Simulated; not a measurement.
**ScAl: one atom moved over a plane**

Aim: for ScAl, map the energy of atom 1 (Sc) over a plane.

Computed with an electronic-structure code (DFT r2SCAN, scalar-relativistic, plane waves, PAW, unless a step's input says otherwise).

## 1. The system as given

Symmetry: Pm-3m, No. 221, cubic system. Conventional cell: a = 3.370 Å, b = 3.370 Å, c = 3.370 Å, α = 90.00°, β = 90.00°, γ = 90.00°. Sc (site symmetry m-3m) is surrounded by 8 Al at 2.92 Å. Al (site symmetry m-3m) is surrounded by 8 Sc at 2.92 Å.

Coordinates:

```cif
data_structure
_symmetry_space_group_name_H-M 'Pm-3m'
_symmetry_Int_Tables_number 221
_cell_length_a 3.3703
_cell_length_b 3.3703
_cell_length_c 3.3703
_cell_angle_alpha 90.000
_cell_angle_beta 90.000
_cell_angle_gamma 90.000
_cell_volume 38.28
loop_
_atom_site_label
_atom_site_type_symbol
_atom_site_symmetry_multiplicity
_atom_site_Wyckoff_symbol
_atom_site_fract_x
_atom_site_fract_y
_atom_site_fract_z
_atom_site_occupancy
Sc1 Sc 1 b 0.50000 0.50000 0.50000 1
Al1 Al 1 a 0.00000 0.00000 0.00000 1
```

It goes back to an entry of the Materials Project, which need not be the stable form.

The cell is taken as given, not relaxed at this level.

## 2. The reference cell

Reference values: F = -2681.9689 eV; pressure -0.02 GPa; largest force 0.000 eV/Å; gap on the mesh none (metal). It was computed beforehand with the settings of the runs below.

## 3. Setting up one atom moved over a plane

Atom 1 (Sc) is moved by p along (1.000, 0.000, 0.000) and q along (0.000, 1.000, 0.000) (Å), all else fixed; its images in the other cells move with it. Points alike by symmetry are run once.

## 4. Point p = -0.600, q = -0.600

The input, input.yaml:

```yaml
crystal:
  lattice:
    - [3.37034897, 0.0, 0.0]
    - [0.0, 3.37034897, 0.0]
    - [0.0, 0.0, 3.37034897]
  atoms:
    - { symbol: Sc, position: [0.3219768916, 0.3219768916, 0.5] }
    - { symbol: Al, position: [0.0, 0.0, 0.0] }
basis:
  ecutwfc: 500
kpoints:
  mp_grid: { grid: [14, 14, 14] }
hamiltonian:
  xc: r2scan
scf:
  occupations: { method: gaussian, width: 0.15 }
output:
  forces: true
  stress: true
  eigenvalues: true
```

The run is started by

```console
$ dft run input.yaml --threads 1 --pin off --max-ram 2560MiB --backend cpu --events-out ev --progress --plain --runs-dir out
```

Log (excerpt; [...] marks lines left out):

```text
Warning: RAYON_NUM_THREADS=1 ignored (pool sized by the plan → 1); use --threads N
[...]
Pseudopotentials: kind: paw
Pseudopotential: Sc, paw, valence charge 11, recommended cutoff 500 eV (meta_gga), Sc.paw
Pseudopotential: Al, paw, valence charge 3, recommended cutoff 500 eV (meta_gga), Al.paw
Functional definition: r2SCAN
[...]
Crystal: 2 atoms, lattice volume = 38.285 Å³
Basis set: ecut = 500 eV, 949 PW (Γ), exchange–correlation on 100×100×100 points (64 copies of the dense FFT grid, shifted against one another)
Bands: 11, of which v1, the nominal top of the filled ones, is band 7 counted from 1 (6 counted from 0)
Symmetry: 4 space group operations
Space group: Amm2 (ITA 38), of the structure as read, at distance tolerance 3.4e-5 Å
k-points: 456 of 2744 (time reversal used)
[...]
SCF iter   1: F=—  HF=-2679.505754 eV  |F-HF|=—  |Δ(HF+E_count)|=         —  Δρ=8.56e-3  dr2=2.49e-2  dr2_τ=1.95e-2  ethr=1.77e-3  ⟨swp⟩=5.0  Hψ=28289  notcnv=0
[...]
SCF iter   6: F=-2679.566677 eV  HF=-2679.566677 eV  |F-HF|=3.88e-8  |Δ(HF+E_count)|=   3.06e-6  Δρ=9.71e-6  dr2=3.58e-8  dr2_τ=1.32e-9  ethr=7.14e-10  ⟨swp⟩=6.1  Hψ=24708  notcnv=0
[...]
SCF converged after 6 iterations
Free energy (F): -2679.566677 eV
[...]
E sigma→0 (E₀):  -2679.564320 eV
Entropy (-TS):   -0.004714 eV (-2.357 meV/atom)
Fermi energy:    9.383424 eV
[...]
--- Forces (eV/Å), atoms counted from 1 ---
  atom   1  Sc     4.71612687     4.71612687     0.00000000
  atom   2  Al    -4.71630815    -4.71630815     0.00000000
[...]
--- Stress (GPa, compression-positive) ---
       14.713951      18.008136       0.000000
       18.008136      14.713951       0.000000
        0.000000       0.000000      30.640399
  P = ⅓ Tr σ = 20.0228 GPa (200.228 kbar)
--- Band table (eV; the first three rows and the last of 456) ---
  k-point 0: bands = ["-41.8214", "-19.5489", "-19.5416", "-19.3940", "0.8458", "8.2226", "8.4336", "11.3092", "12.3725", "12.7450", "14.4919"]
[...]
```

Run time: 73 s. Hardware: 1 thread of Intel Xeon at 2.50GHz (Skylake/Cascade Lake), shared host; peak memory 0.68 GiB.

## 5. At p = -0.600, q = 0.000

Edit input.yaml of step 4 so:

```diff
@@ -6,3 +6,3 @@
   atoms:
-    - { symbol: Sc, position: [0.3219768916, 0.3219768916, 0.5] }
+    - { symbol: Sc, position: [0.3219768916, 0.5, 0.5] }
     - { symbol: Al, position: [0.0, 0.0, 0.0] }
@@ -20 +20,5 @@
   eigenvalues: true
+  write_density: true
+  write_potential: true
+  elf: true
+  volumetric_format: npy
```

The run is started by

```console
$ dft run input.yaml --threads 1 --pin off --max-ram 2560MiB --backend cpu --events-out ev --progress --plain --runs-dir out
```

Log (excerpt; [...] marks lines left out):

```text
Warning: RAYON_NUM_THREADS=1 ignored (pool sized by the plan → 1); use --threads N
[...]
[... 4 set-up lines as earlier in the session ...]
[...]
Crystal: 2 atoms, lattice volume = 38.285 Å³
Basis set: ecut = 500 eV, 949 PW (Γ), exchange–correlation on 100×100×100 points (64 copies of the dense FFT grid, shifted against one another)
Bands: 11, of which v1, the nominal top of the filled ones, is band 7 counted from 1 (6 counted from 0)
Symmetry: 8 space group operations
Space group: P4mm (ITA 99), of the structure as read, at distance tolerance 3.4e-5 Å
k-points: 288 of 2744 (time reversal used)
[...]
SCF iter   1: F=—  HF=-2680.997108 eV  |F-HF|=—  |Δ(HF+E_count)|=         —  Δρ=7.98e-3  dr2=2.09e-2  dr2_τ=1.29e-2  ethr=1.77e-3  ⟨swp⟩=5.0  Hψ=16993  notcnv=0
[...]
SCF iter   6: F=-2681.040051 eV  HF=-2681.040051 eV  |F-HF|=3.92e-9  |Δ(HF+E_count)|=   8.32e-7  Δρ=9.67e-6  dr2=3.21e-8  dr2_τ=1.77e-9  ethr=7.14e-10  ⟨swp⟩=8.3  Hψ=20489  notcnv=0
[...]
SCF converged after 6 iterations
Free energy (F): -2681.040051 eV
[...]
E sigma→0 (E₀):  -2681.036577 eV
Entropy (-TS):   -0.006948 eV (-3.474 meV/atom)
Fermi energy:    9.580720 eV
[...]
--- Forces (eV/Å), atoms counted from 1 ---
  atom   1  Sc     2.94755161     0.00000000     0.00000000
  atom   2  Al    -2.94777233    -0.00000000     0.00000000
[...]
--- Stress (GPa, compression-positive) ---
        3.804550       0.000000       0.000000
        0.000000      11.773162       0.000000
        0.000000       0.000000      11.773162
  P = ⅓ Tr σ = 9.1170 GPa (91.170 kbar)
--- Band table (eV; the first three rows and the last of 288) ---
  k-point 0: bands = ["-41.8373", "-19.4829", "-19.4543", "-19.4543", "0.7274", "8.7147", "8.7213", "12.2930", "12.2930", "12.3682", "14.1058"]
[...]
```

Run time: 66 s. Hardware: 1 thread of Intel Xeon at 2.50GHz (Skylake/Cascade Lake), shared host; peak memory 0.55 GiB.

Density in a lattice plane of the grid's cell (edges 3.37 and 3.37 Å, at 0.000 of the third edge), which holds Al.

Ten even steps from ' ' (0.06 e/Å³) to '@' (0.26 e/Å³):
```
      ::==##@@@@%%##**++====--========--::      
  ..::--**%%@@@@%%##++====----==========--....  
::--==**##@@@@@@##**++==--------==========----::
++**##%%@@@@@@%%##++==------------==++++++++++++
%%%%@@@@@@@@%%##**++==--::::::::----==++****####
@@@@@@@@@@%%##**++==----::::::::::--==++**####%%
%%@@@@@@%%####**++==--::::....::::----==++**##%%
%%%%%%%%####**++==--::::........::::--==++++**##
##########****++==--::::........::::----==++****
##########****++==--::::........::::----==++****
##########****++==--::::........::::----==++****
%%%%%%%%####**++==--::::........::::--==++++**##
%%@@@@@@%%####**++==--::::....::::----==++**##%%
@@@@@@@@@@%%##**++==----::::::::::--==++**####%%
%%%%@@@@@@@@%%##**++==--::::::::----==++****####
++**##%%@@@@@@%%##++==------------==++++++++++++
::--==**##@@@@@@##**++==--------==========----::
  ..::--**%%@@@@%%##++====----==========--....  
      ::==##@@@@%%##**++====--========--::      
      ..==**%%@@%%##**++==============--..      
```
Columns run along the first of these edges and rows up along the second, over one cell in 24 and 20 even steps from the bottom left corner. Atoms in the plane (fractional): Al at (0.00, 0.00).

ELF in the same plane.

Values, 12 rows by 12 columns:
```
0.15 0.08 0.32 0.73 0.81 0.75 0.63 0.55 0.54 0.40 0.11 0.06
0.16 0.29 0.58 0.76 0.77 0.68 0.56 0.50 0.52 0.51 0.37 0.20
0.66 0.70 0.75 0.75 0.68 0.57 0.46 0.43 0.50 0.60 0.65 0.66
0.81 0.80 0.76 0.68 0.56 0.43 0.34 0.36 0.48 0.62 0.73 0.79
0.80 0.77 0.71 0.60 0.46 0.31 0.25 0.30 0.46 0.62 0.73 0.79
0.79 0.76 0.68 0.57 0.43 0.28 0.22 0.28 0.45 0.62 0.73 0.78
0.80 0.77 0.71 0.60 0.46 0.31 0.25 0.30 0.46 0.62 0.73 0.79
0.81 0.80 0.76 0.68 0.56 0.43 0.34 0.36 0.48 0.62 0.73 0.79
0.66 0.70 0.75 0.75 0.68 0.57 0.46 0.43 0.50 0.60 0.65 0.66
0.16 0.29 0.58 0.76 0.77 0.68 0.56 0.50 0.52 0.51 0.37 0.20
0.15 0.08 0.32 0.73 0.81 0.75 0.63 0.55 0.54 0.40 0.11 0.06
0.28 0.14 0.22 0.70 0.83 0.77 0.66 0.57 0.54 0.35 0.05 0.18
```
Columns run along the first of these edges and rows up along the second, over one cell in 12 and 12 even steps from the bottom left corner. Atoms in the plane (fractional): Al at (0.00, 0.00).

Both are smooth fields of the valence electrons: close to the nuclei they are not physical.

The highest ELF values outside the cores: 0.83 beside Al, off the lines to its neighbours, 1.2 Å from Al.

## 6. Point p = -0.600, q = -0.300

Edit input.yaml of step 5 so:

```diff
@@ -6,3 +6,3 @@
   atoms:
-    - { symbol: Sc, position: [0.3219768916, 0.5, 0.5] }
+    - { symbol: Sc, position: [0.3219768916, 0.4109884458, 0.5] }
     - { symbol: Al, position: [0.0, 0.0, 0.0] }
@@ -20,5 +20 @@
   eigenvalues: true
-  write_density: true
-  write_potential: true
-  elf: true
-  volumetric_format: npy
```

The run is started by

```console
$ dft run input.yaml --threads 1 --pin off --max-ram 2560MiB --backend cpu --events-out ev --progress --plain --runs-dir out
```

Log (excerpt; [...] marks lines left out):

```text
Warning: RAYON_NUM_THREADS=1 ignored (pool sized by the plan → 1); use --threads N
[...]
[... 4 set-up lines as earlier in the session ...]
[...]
Crystal: 2 atoms, lattice volume = 38.285 Å³
Basis set: ecut = 500 eV, 949 PW (Γ), exchange–correlation on 100×100×100 points (64 copies of the dense FFT grid, shifted against one another)
Bands: 11, of which v1, the nominal top of the filled ones, is band 7 counted from 1 (6 counted from 0)
Symmetry: 2 space group operations
Space group: Pm (ITA 6), of the structure as read, at distance tolerance 3.4e-5 Å
k-points: 800 of 2744 (time reversal used)
[...]
SCF iter   1: F=—  HF=-2680.614555 eV  |F-HF|=—  |Δ(HF+E_count)|=         —  Δρ=8.07e-3  dr2=2.11e-2  dr2_τ=1.46e-2  ethr=1.77e-3  ⟨swp⟩=5.0  Hψ=47709  notcnv=0
[...]
SCF iter   6: F=-2680.662380 eV  HF=-2680.662380 eV  |F-HF|=4.30e-9  |Δ(HF+E_count)|=   1.22e-6  Δρ=9.98e-6  dr2=3.61e-8  dr2_τ=1.57e-9  ethr=7.14e-10  ⟨swp⟩=5.3  Hψ=42098  notcnv=0
[...]
SCF converged after 6 iterations
Free energy (F): -2680.662380 eV
[...]
E sigma→0 (E₀):  -2680.659076 eV
Entropy (-TS):   -0.006608 eV (-3.304 meV/atom)
Fermi energy:    9.516641 eV
[...]
--- Forces (eV/Å), atoms counted from 1 ---
  atom   1  Sc     3.39618977     2.50143382     0.00000000
  atom   2  Al    -3.39641003    -2.50144848     0.00000000
[...]
--- Stress (GPa, compression-positive) ---
        6.673756       9.571737       0.000000
        9.571729      13.149023       0.000000
        0.000000       0.000000      16.472317
  P = ⅓ Tr σ = 12.0984 GPa (120.984 kbar)
--- Band table (eV; the first three rows and the last of 800) ---
  k-point 0: bands = ["-41.8212", "-19.5003", "-19.4628", "-19.4195", "0.7601", "8.5765", "8.6317", "11.8036", "12.3470", "12.7006", "14.1999"]
[...]
```

It took 2.2 min on 1 thread of Intel Xeon at 2.50GHz (Skylake/Cascade Lake), shared host; peak memory 0.89 GiB.

## 7. p = -0.300, q = 0.000

Edit input.yaml of step 6 so:

```diff
@@ -6,3 +6,3 @@
   atoms:
-    - { symbol: Sc, position: [0.3219768916, 0.4109884458, 0.5] }
+    - { symbol: Sc, position: [0.4109884458, 0.5, 0.5] }
     - { symbol: Al, position: [0.0, 0.0, 0.0] }
```

The run is started by

```console
$ dft run input.yaml --threads 1 --pin off --max-ram 2560MiB --backend cpu --events-out ev --progress --plain --runs-dir out
```

Log (excerpt; [...] marks lines left out):

```text
[...]
SCF converged after 6 iterations
Free energy (F): -2681.729663 eV
[...]
E sigma→0 (E₀):  -2681.725564 eV
Entropy (-TS):   -0.008197 eV (-4.098 meV/atom)
Fermi energy:    9.690950 eV
[...]
--- Forces (eV/Å), atoms counted from 1 ---
  atom   1  Sc     1.58318224     0.00000000     0.00000000
  atom   2  Al    -1.58328506    -0.00000000     0.00000000
[...]
--- Stress (GPa, compression-positive) ---
        1.322435       0.000000       0.000000
        0.000000       2.978183       0.000000
        0.000000       0.000000       2.978183
  P = ⅓ Tr σ = 2.4263 GPa (24.263 kbar)
--- Band table (eV; the first three rows and the last of 288) ---
  k-point 0: bands = ["-41.8971", "-19.5037", "-19.4961", "-19.4961", "0.6919", "8.9060", "8.9321", "12.5013", "12.5013", "12.5873", "13.7837"]
[...]
```

It took 52 s on 1 thread of Intel Xeon at 2.50GHz (Skylake/Cascade Lake), shared host; peak memory 0.57 GiB.

## 8. p = -0.300, q = -0.300

Edit input.yaml of step 7 so:

```diff
@@ -6,3 +6,3 @@
   atoms:
-    - { symbol: Sc, position: [0.4109884458, 0.5, 0.5] }
+    - { symbol: Sc, position: [0.4109884458, 0.4109884458, 0.5] }
     - { symbol: Al, position: [0.0, 0.0, 0.0] }
```

The run is started by

```console
$ dft run input.yaml --threads 1 --pin off --max-ram 2560MiB --backend cpu --events-out ev --progress --plain --runs-dir out
```

Log (excerpt; [...] marks lines left out):

```text
Warning: RAYON_NUM_THREADS=1 ignored (pool sized by the plan → 1); use --threads N
[...]
[... 4 set-up lines as earlier in the session ...]
[...]
Crystal: 2 atoms, lattice volume = 38.285 Å³
Basis set: ecut = 500 eV, 949 PW (Γ), exchange–correlation on 100×100×100 points (64 copies of the dense FFT grid, shifted against one another)
Bands: 11, of which v1, the nominal top of the filled ones, is band 7 counted from 1 (6 counted from 0)
[... 2 set-up lines as earlier in the session ...]
k-points: 456 of 2744 (time reversal used)
[...]
SCF iter   1: F=—  HF=-2681.416630 eV  |F-HF|=—  |Δ(HF+E_count)|=         —  Δρ=7.85e-3  dr2=2.01e-2  dr2_τ=1.11e-2  ethr=1.77e-3  ⟨swp⟩=5.0  Hψ=26682  notcnv=0
[...]
SCF iter   6: F=-2681.455012 eV  HF=-2681.455012 eV  |F-HF|=1.41e-9  |Δ(HF+E_count)|=   4.65e-7  Δρ=6.42e-6  dr2=9.69e-9  dr2_τ=1.22e-9  ethr=7.14e-10  ⟨swp⟩=5.0  Hψ=21997  notcnv=0
[...]
SCF converged after 6 iterations
Free energy (F): -2681.455012 eV
[...]
E sigma→0 (E₀):  -2681.451023 eV
Entropy (-TS):   -0.007978 eV (-3.989 meV/atom)
Fermi energy:    9.635521 eV
[...]
--- Forces (eV/Å), atoms counted from 1 ---
  atom   1  Sc     1.81742912     1.81742912     0.00000000
  atom   2  Al    -1.81750097    -1.81750097     0.00000000
[...]
--- Stress (GPa, compression-positive) ---
        4.346599       5.138600       0.000000
        5.138600       4.346599       0.000000
        0.000000       0.000000       6.421417
  P = ⅓ Tr σ = 5.0382 GPa (50.382 kbar)
--- Band table (eV; the first three rows and the last of 456) ---
  k-point 0: bands = ["-41.8723", "-19.5057", "-19.4819", "-19.4649", "0.7100", "8.8214", "8.8281", "12.1758", "12.4540", "12.7350", "13.8793"]
[...]
```

Wall time 72 s (1 thread of Intel Xeon at 2.50GHz (Skylake/Cascade Lake), shared host); peak memory 0.67 GiB.

## 9. The scan collected

Energy above the undisturbed cell in eV/cell; points alike by symmetry are filled in, and a dash was not computed:

```
 p \ q  -0.600  -0.300  0.000  0.300  0.600
-0.600   2.402   1.307  0.929  1.307  2.402
-0.300   1.307   0.514  0.239  0.514  1.307
 0.000   0.929   0.239  0.000  0.239  0.929
 0.300   1.307   0.514  0.239  0.514  1.307
 0.600   2.402   1.307  0.929  1.307  2.402
```

Pressure in GPa:

```csv
p \ q,-0.600,-0.300,0.000,0.300,0.600
-0.600,20.0,12.1,9.1,12.1,20.0
-0.300,12.1,5.0,2.4,5.0,12.1
0.000,9.1,2.4,0.0,2.4,9.1
0.300,12.1,5.0,2.4,5.0,12.1
0.600,20.0,12.1,9.1,12.1,20.0
```

## 10. Summary of results

```
                         quantity                                       value
                    highest point  2.402 eV/cell at (p, q) = (-0.600, -0.600)
lowest point away from the origin            0.239 eV/cell at (-0.300, 0.000)
```

What this shows: The undisturbed cell is the lowest computed point. 
